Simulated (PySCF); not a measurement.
**Germanium monoselenide (GeSe): electronic excitations at several levels of theory**

Aim: compute the electronic excitations of Germanium monoselenide (GeSe) (`[Ge-]#[Se+]`) at several levels, and see how far they spread and what each costs.

The runs use PySCF 2.14.0, with density-fitted response routines of our own; the level of theory stands in each step. All values are computed, except where a source is named. Atoms count from 0, in the outputs and in this text.

**What was measured.**

From NIST CCCBDB Release 22 (SRD 101), experimental dipoles, for the gas: dipole moment 1.648 D.

How close the calculation comes is told below.

## Step 1: Starting geometry

2 atoms, charge 0, multiplicity 1; geometry from: GFN2-xTB.

Bonds of the start (Å): Ge0–Se1 2.15.

## Step 2: Geometry optimisation at PBE0-D3(BJ)/def2-SVP

The job: settings as JSON, then the geometry in Å.

```
{"job": {"xc": "PBE0", "basis": "def2-SVP", "d3": "d3bj", "grid": 1, "kind": "geom"}, "charge": 0, "multiplicity": 1}
Ge     1.079320    -0.007230    -0.003940
Se    -1.073810     0.009770    -0.024350
```

The program printed:

```text
step   0  E = -4477.49608047  max force = 0.005430
step   1  E = -4477.49614036  max force = 0.000861
step   2  E = -4477.49614152  max force = 0.000026
optimisation converged
```

It took 2.5 s on 1 thread, shared host.

The steps of the relaxation:

```csv
step,energy from step 0 (eV),largest force component (eV/Å)
0,0.0000,0.2792
1,-0.0016,0.0443
2,-0.0017,0.0013
```

The bond:

```csv
bond,before (Å),after (Å),change (Å)
Ge0–Se1,2.153,2.142,-0.011
```

The final coordinates are the input of the step that follows.

```csv
at the end point,value
point group (found at 0.08 Å tolerance),C∞v
"rotational constants (GHz, main isotopes)","2.869, 2.869"
dipole moment (D),1.71
```

## Step 3: Excited states and response: PBE0/aug-cc-pVDZ

The job: settings as JSON, then the geometry in Å.

```
{"job": {"kind": "uv", "xc": "PBE0", "basis": "aug-cc-pVDZ"}, "charge": 0, "multiplicity": 1}
Ge     1.073568    -0.008077    -0.002922
Se    -1.068058     0.010617    -0.025368
```

Method: TDDFT PBE0/aug-cc-pVDZ, vertical, gas phase, core orbitals frozen in the response.

The program printed:

```text
coarse grid: 14752 points
cycle   1  E = -4477.9238336586  dE = -1.297e+00  |g| = 3.897e-01  |ddm| = 2.810e+00
cycle   2  E = -4477.2923229263  dE =  6.315e-01  |g| = 1.284e+00  |ddm| = 3.678e+00
cycle   3  E = -4477.9933995873  dE = -7.011e-01  |g| = 3.854e-02  |ddm| = 2.688e+00
cycle   4  E = -4477.9937322168  dE = -3.326e-04  |g| = 1.550e-02  |ddm| = 9.725e-02
cycle   5  E = -4477.9938362425  dE = -1.040e-04  |g| = 3.760e-03  |ddm| = 3.189e-02
cycle   6  E = -4477.9938426425  dE = -6.400e-06  |g| = 3.758e-04  |ddm| = 1.120e-02
final grid: 26112 points
cycle   7  E = -4477.9938141594  dE =  1.585e-08  |g| = 4.075e-04  |ddm| = 1.603e-03
cycle   8  E = -4477.9938139527  dE =  2.067e-07  |g| = 8.162e-04  |ddm| = 2.718e-03
cycle   9  E = -4477.9938142079  dE = -2.552e-07  |g| = 1.257e-04  |ddm| = 2.045e-03
cycle  10  E = -4477.9938142148  dE = -6.929e-09  |g| = 7.551e-06  |ddm| = 2.730e-04
cycle  11  E = -4477.9938142148  dE = -1.273e-11  |g| = 6.404e-07  |ddm| = 1.693e-05
converged SCF energy = -4477.9938142148

Static polarisability (au): isotropic 60.072, principal 47.252 47.252 85.712

Singlet excitations
state   eV       nm        f      main configurations
  1   3.4544    358.9   0.00000   H->L 0.48, H-1->L+1 0.48
  2   3.7184    333.4   0.00000   H-1->L+1 0.36, H->L 0.36, H-1->L 0.14
  3   3.7184    333.4   0.00000   H->L+1 0.36, H-1->L 0.36, H-1->L+1 0.14
  4   3.9543    313.5   0.01140   H-2->L 0.99
  5   3.9543    313.5   0.01140   H-2->L+1 0.99
  6   5.3470    231.9   0.14300   H->L+1 0.40, H-1->L 0.40, H-2->L+2 0.10
  7   6.6802    185.6   0.04560   H->L+2 0.95
  8   6.6802    185.6   0.04560   H-1->L+2 0.95
  9   7.0481    175.9   0.12739   H->L+3 0.96
 10   7.0481    175.9   0.12739   H-1->L+3 0.96

Triplet excitations (Tamm-Dancoff, eV): 2.6912 3.0172 3.0172 3.0216
```

It took 1.2 s on 1 thread, shared host.

Frontier orbitals and where they lie:

```csv
orbital,eV,atoms
HOMO−3,-12.82,"Ge0 54 %, Se1 46 %"
HOMO−2,-7.77,"Ge0 53 %, Se1 47 %"
HOMO−1,-7.63,"Se1 73 %, Ge0 27 %"
HOMO,-7.63,"Se1 73 %, Ge0 27 %"
LUMO,-2.52,"Ge0 72 %, Se1 28 %"
LUMO+1,-2.52,"Ge0 72 %, Se1 28 %"
LUMO+2,0.15,"Ge0 79 %, Se1 21 %"
```

With each of the 10 states as a Gaussian band of 0.4 eV half-width at 1/e, the curve within the window shown has maxima at 314 nm (ε 920), 232 nm (ε 5,800), 178 nm (ε 12,000) L/(mol cm). Beyond the last state computed it falls off for lack of states. The curve at chosen wavelengths:

| nm | ε (L/mol/cm) |
| --- | --- |
| 169 | 6105 |
| 180 | 11710 |
| 190 | 5224 |
| 201 | 925 |
| 211 | 1030 |
| 222 | 3985 |
| 233 | 5776 |
| 243 | 4051 |
| 254 | 1542 |
| 264 | 455 |
| 275 | 206 |
| 286 | 376 |
| 296 | 649 |
| 307 | 880 |
| 317 | 914 |
| 328 | 769 |
| 339 | 538 |
| 349 | 341 |
| 360 | 184 |
| 370 | 97 |
| 381 | 44 |
| 392 | 19 |
| 402 | 8 |
| 413 | 3 |
| 423 | 1 |
| 434 | 1 |

Ground-state properties from the same run:

```csv
property,computed,measured
dipole moment (D),1.87,1.65
polarisability (Å³),8.90,–
HOMO–LUMO gap (eV),5.10,–
−ε(HOMO) (eV),7.63,–
```

Measured: gas; NIST CCCBDB Release 22 (SRD 101), experimental dipoles.

## Step 4: TDDFT and polarisability: PBE0/aug-cc-pVTZ

The job: settings as JSON, then the geometry in Å.

```
{"job": {"kind": "uv", "xc": "PBE0", "basis": "aug-cc-pVTZ"}, "charge": 0, "multiplicity": 1}
Ge     1.073568    -0.008077    -0.002922
Se    -1.068058     0.010617    -0.025368
```

With the program's defaults for keys left out, this is: TDDFT PBE0/aug-cc-pVTZ, vertical, gas phase, core orbitals frozen in the response.

The program printed:

```text
coarse grid: 14752 points
cycle   1  E = -4478.0542634906  dE = -1.307e+00  |g| = 5.334e-01  |ddm| = 2.986e+00
cycle   2  E = -4477.4273398709  dE =  6.269e-01  |g| = 1.394e+00  |ddm| = 2.730e+00
cycle   3  E = -4478.1229743938  dE = -6.956e-01  |g| = 1.932e-01  |ddm| = 2.149e+00
cycle   4  E = -4478.1309604615  dE = -7.986e-03  |g| = 5.290e-02  |ddm| = 3.290e-01
cycle   5  E = -4478.1318447174  dE = -8.843e-04  |g| = 5.538e-03  |ddm| = 6.795e-02
cycle   6  E = -4478.1318567209  dE = -1.200e-05  |g| = 1.333e-03  |ddm| = 1.036e-02
cycle   7  E = -4478.1318572585  dE = -5.376e-07  |g| = 3.027e-04  |ddm| = 2.301e-03
final grid: 26112 points
cycle   8  E = -4478.1318164675  dE = -5.373e-09  |g| = 2.961e-04  |ddm| = 7.284e-04
cycle   9  E = -4478.1318164623  dE =  5.153e-09  |g| = 3.149e-04  |ddm| = 6.874e-04
cycle  10  E = -4478.1318164821  dE = -1.975e-08  |g| = 1.211e-04  |ddm| = 4.844e-04
cycle  11  E = -4478.1318164868  dE = -4.740e-09  |g| = 7.719e-06  |ddm| = 1.785e-04
cycle  12  E = -4478.1318164868  dE = -3.092e-11  |g| = 6.668e-07  |ddm| = 1.388e-05
converged SCF energy = -4478.1318164868

Static polarisability (au): isotropic 61.330, principal 48.725 48.725 86.540

Singlet excitations
state   eV       nm        f      main configurations
  1   3.4508    359.3   0.00000   H->L 0.49, H-1->L+1 0.49
  2   3.6902    336.0   0.00000   H-1->L 0.30, H->L+1 0.30, H-1->L+1 0.20
  3   3.6902    336.0   0.00000   H-1->L+1 0.30, H->L 0.30, H->L+1 0.20
  4   3.8952    318.3   0.01128   H-2->L+1 0.86, H-2->L 0.13
  5   3.8952    318.3   0.01128   H-2->L 0.86, H-2->L+1 0.13
  6   5.3010    233.9   0.14037   H->L+1 0.41, H-1->L 0.41, H-2->L+2 0.09
  7   6.6394    186.7   0.07390   H-1->L+2 0.87
  8   6.6394    186.7   0.07390   H->L+2 0.87
  9   6.8338    181.4   0.08098   H->L+3 0.94
 10   6.8338    181.4   0.08098   H-1->L+3 0.94

Triplet excitations (Tamm-Dancoff, eV): 2.6934 2.9888 2.9888 3.0042
```

Run time: 2.5 s. Hardware: 1 thread, shared host.

In short: HOMO -7.61 eV, LUMO -2.52 eV; lowest singlet 3.45 eV.

## Step 5: Ultraviolet spectrum: PBE0/def2-TZVPD

The job: settings as JSON, then the geometry in Å.

```
{"job": {"kind": "uv", "xc": "PBE0", "basis": "def2-TZVPD"}, "charge": 0, "multiplicity": 1}
Ge     1.073568    -0.008077    -0.002922
Se    -1.068058     0.010617    -0.025368
```

With the program's defaults for keys left out, this is: TDDFT PBE0/def2-TZVPD, vertical, gas phase, core orbitals frozen in the response.

The program printed:

```text
coarse grid: 14752 points
cycle   1  E = -4477.9603714256  dE = -1.321e+00  |g| = 7.274e-01  |ddm| = 1.567e+00
cycle   2  E = -4477.3001569322  dE =  6.602e-01  |g| = 1.577e+00  |ddm| = 1.841e+00
cycle   3  E = -4478.0102216161  dE = -7.101e-01  |g| = 3.711e-01  |ddm| = 1.619e+00
cycle   4  E = -4478.0484828802  dE = -3.826e-02  |g| = 6.253e-02  |ddm| = 3.868e-01
cycle   5  E = -4478.0496212421  dE = -1.138e-03  |g| = 1.190e-02  |ddm| = 5.710e-02
cycle   6  E = -4478.0496739584  dE = -5.272e-05  |g| = 2.621e-03  |ddm| = 1.471e-02
cycle   7  E = -4478.0496759030  dE = -1.945e-06  |g| = 5.269e-04  |ddm| = 3.515e-03
final grid: 26112 points
cycle   8  E = -4478.0497010363  dE = -7.765e-09  |g| = 5.543e-04  |ddm| = 8.918e-04
cycle   9  E = -4478.0497009994  dE =  3.690e-08  |g| = 6.728e-04  |ddm| = 9.010e-04
cycle  10  E = -4478.0497010726  dE = -7.316e-08  |g| = 2.432e-04  |ddm| = 6.426e-04
cycle  11  E = -4478.0497010889  dE = -1.628e-08  |g| = 2.460e-05  |ddm| = 2.367e-04
cycle  12  E = -4478.0497010891  dE = -2.365e-10  |g| = 1.981e-06  |ddm| = 2.550e-05
converged SCF energy = -4478.0497010891

Static polarisability (au): isotropic 61.263, principal 48.781 48.781 86.227

Singlet excitations
state   eV       nm        f      main configurations
  1   3.4592    358.4   0.00000   H->L 0.45, H-1->L+1 0.45
  2   3.7013    335.0   0.00000   H-1->L 0.40, H->L+1 0.40, H-1->L+1 0.10
  3   3.7013    335.0   0.00000   H-1->L+1 0.40, H->L 0.40, H->L+1 0.10
  4   3.9070    317.3   0.01092   H-2->L 0.98
  5   3.9070    317.3   0.01092   H-2->L+1 0.98
  6   5.3358    232.4   0.14248   H->L+1 0.38, H-1->L 0.38, H-2->L+2 0.11
  7   6.7867    182.7   0.04932   H->L+2 0.77, H-1->L+2 0.21
  8   6.7867    182.7   0.04932   H-1->L+2 0.77, H->L+2 0.21
  9   7.2009    172.2   0.13995   H->L+3 0.90, H-1->L+3 0.08
 10   7.2009    172.2   0.13995   H-1->L+3 0.90, H->L+3 0.08

Triplet excitations (Tamm-Dancoff, eV): 2.7013 2.9957 2.9957 3.0134
```

Run time: 2.2 s. Hardware: 1 thread, shared host.

Key values: HOMO -7.62 eV, LUMO -2.50 eV; lowest singlet 3.46 eV.

## Step 6: Side by side: electronic excitations

Excitations and ground-state properties, with basis size and wall time:

```csv
run,lowest singlet (eV),brightest (eV),f,gap (eV),α (Å³),μ (D),functions,time
PBE0/aug-cc-pVDZ,3.45,5.35,0.143,5.10,8.90,1.87,72,1.2 s
PBE0/aug-cc-pVTZ,3.45,5.30,0.140,5.10,9.09,1.89,118,2.5 s
PBE0/def2-TZVPD,3.46,5.34,0.142,5.11,9.08,1.90,111,2.2 s
```

Measured dipole: 1.65 D (gas; NIST CCCBDB Release 22 (SRD 101), experimental dipoles).

## Step 7: What came out

```
                                quantity                        value
                             point group                          C∞v
    rotational constants (main isotopes)               2.87, 2.87 GHz
       lowest singlet (PBE0/aug-cc-pVDZ)  3.45 eV (359 nm), f = 0.000
brightest single state of those computed  state 6, 5.35 eV, f = 0.143
                          lowest triplet                      2.69 eV
             range of the lowest singlet              3.45 to 3.46 eV
```

In words: Single values in the summary come from the first run of each kind that ended normally (PBE0/aug-cc-pVDZ), which need not be the best level. With PBE0/def2-SVP, its start was all but relaxed already: 2 steps gained 1.7 meV. The lowest singlet, at 3.45 eV, is HOMO→LUMO 0.48, HOMO−1→LUMO+1 0.48 and is dark; of the 10 states computed, the strongest absorption comes from states 9 to 10 together at 7.05 eV (the last computed, so partners may be missing). The lowest triplet lies 0.76 eV below the lowest singlet (triplets in Tamm-Dancoff, singlets in full TDDFT). The dipole moment, 1.87 D, compares with 1.65 D measured.
